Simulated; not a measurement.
# ScHg3: one candidate structure

Aim: relax ScHg3 from this start, structure reported for this formula (P6_3/mmc, No. 194), and see where it ends.

Program: an electronic-structure code. Level of theory: DFT PBE, scalar-relativistic, plane waves, PAW. These are calculated values, not measurements.

## Step 1: Starting point

Symmetry: P6_3/mmc, No. 194, hexagonal system. The conventional cell has a = 6.369 Å, b = 6.369 Å, c = 4.762 Å, α = 90.00°, β = 90.00°, γ = 120.00°. Around Sc (site symmetry -6m2) lie 12 Hg at 3.01 to 3.18 Å. Hg (site symmetry mm2) is surrounded by 4 Sc at 3.01 to 3.18 Å and 8 Hg at 3.01 to 3.19 Å.

Structure file:

```
CELL_PARAMETERS angstrom
6.36900 0.00000 0.00000
-3.18450 5.51572 0.00000
0.00000 0.00000 4.76200
ATOMIC_POSITIONS crystal
Sc 0.33333 0.66667 0.25000
Sc 0.66667 0.33333 0.75000
Hg 0.83300 0.66600 0.25000
Hg 0.16700 0.83300 0.75000
Hg 0.33400 0.16700 0.25000
Hg 0.16700 0.33400 0.75000
Hg 0.83300 0.16700 0.25000
Hg 0.66600 0.83300 0.75000
```

## Step 2: A first look at the start

input.yaml

```yaml
crystal:
  lattice:
    - [6.3690018201, 0.0, 0.0]
    - [-3.18450091, 5.5157173729, 0.0]
    - [0.0, 0.0, 4.762]
  atoms:
    - { symbol: Sc, position: [0.3333333333, 0.6666666667, 0.25] }
    - { symbol: Sc, position: [0.6666666667, 0.3333333333, 0.75] }
    - { symbol: Hg, position: [0.833, 0.666, 0.25] }
    - { symbol: Hg, position: [0.167, 0.833, 0.75] }
    - { symbol: Hg, position: [0.334, 0.167, 0.25] }
    - { symbol: Hg, position: [0.167, 0.334, 0.75] }
    - { symbol: Hg, position: [0.833, 0.167, 0.25] }
    - { symbol: Hg, position: [0.666, 0.833, 0.75] }
basis:
  ecutwfc: 420
kpoints:
  mp_grid: { grid: [3, 3, 4] }
hamiltonian:
  xc: pbe
scf:
  occupations: { method: gaussian, width: 0.1 }
  lower_state_search: "off"
output:
  forces: true
  stress: true
  eigenvalues: true
```

Command:

```bash
$ dft run input.yaml --threads 1 --pin off --max-ram 2560MiB --backend cpu --events-out ev --progress --plain --runs-dir out
```

The program printed, shortened:

```text
Warning: RAYON_NUM_THREADS=1 ignored (pool sized by the plan → 1); use --threads N
[...]
Pseudopotentials: kind: paw
Pseudopotential: Sc, paw, valence charge 11, recommended cutoff 420 eV (normal), Sc.paw
Pseudopotential: Hg, paw, valence charge 20, recommended cutoff 420 eV (normal), Hg.paw
Functional definition: PBE
[...]
Crystal: 8 atoms, lattice volume = 167.287 Å³
Basis set: ecut = 420 eV, 3255 PW (Γ), exchange–correlation on 90×90×64 points (8 copies of the dense FFT grid, shifted against one another)
Bands: 86, of which v1, the nominal top of the filled ones, is band 71 counted from 1 (70 counted from 0)
Symmetry: 24 space group operations
Space group: P63/mmc (ITA 194), of the structure as read, at distance tolerance 5.5e-5 Å
[...]
Entropy (-TS):   -0.020312 eV (-2.539 meV/atom)
Fermi energy:    16.313735 eV
[...]
--- Forces (eV/Å), atoms counted from 1 ---
  atom   1  Sc     0.00000000    -0.00000000     0.00000000
  atom   2  Sc    -0.00000000     0.00000000     0.00000000
  atom   3  Hg    -0.00000000    -0.17491150     0.00000000
  atom   4  Hg     0.15147780    -0.08745575     0.00000000
  atom   5  Hg     0.15147780     0.08745575     0.00000000
  atom   6  Hg     0.00000000     0.17491150     0.00000000
  atom   7  Hg    -0.15147780     0.08745575     0.00000000
  atom   8  Hg    -0.15147780    -0.08745575     0.00000000
[...]
--- Stress (GPa, compression-positive) ---
        3.857579       0.000000       0.000000
        0.000000       3.857579       0.000000
        0.000000       0.000000       4.361332
  P = ⅓ Tr σ = 4.0255 GPa (40.255 kbar)
--- Band table (eV; the first three rows and the last of 9) ---
[...]
```

Run time: 3.1 s. Hardware: 1 thread of Intel Xeon 6975P-C (Granite Rapids), shared host; peak memory 0.5 GiB.

From the probe: pressure 4.0 GPa, largest force 0.17 eV/Å, gap on this mesh none (metal). With stress or forces this large, a rough relaxation on a coarse mesh goes ahead of the careful one.

[end of part 1 of 3]
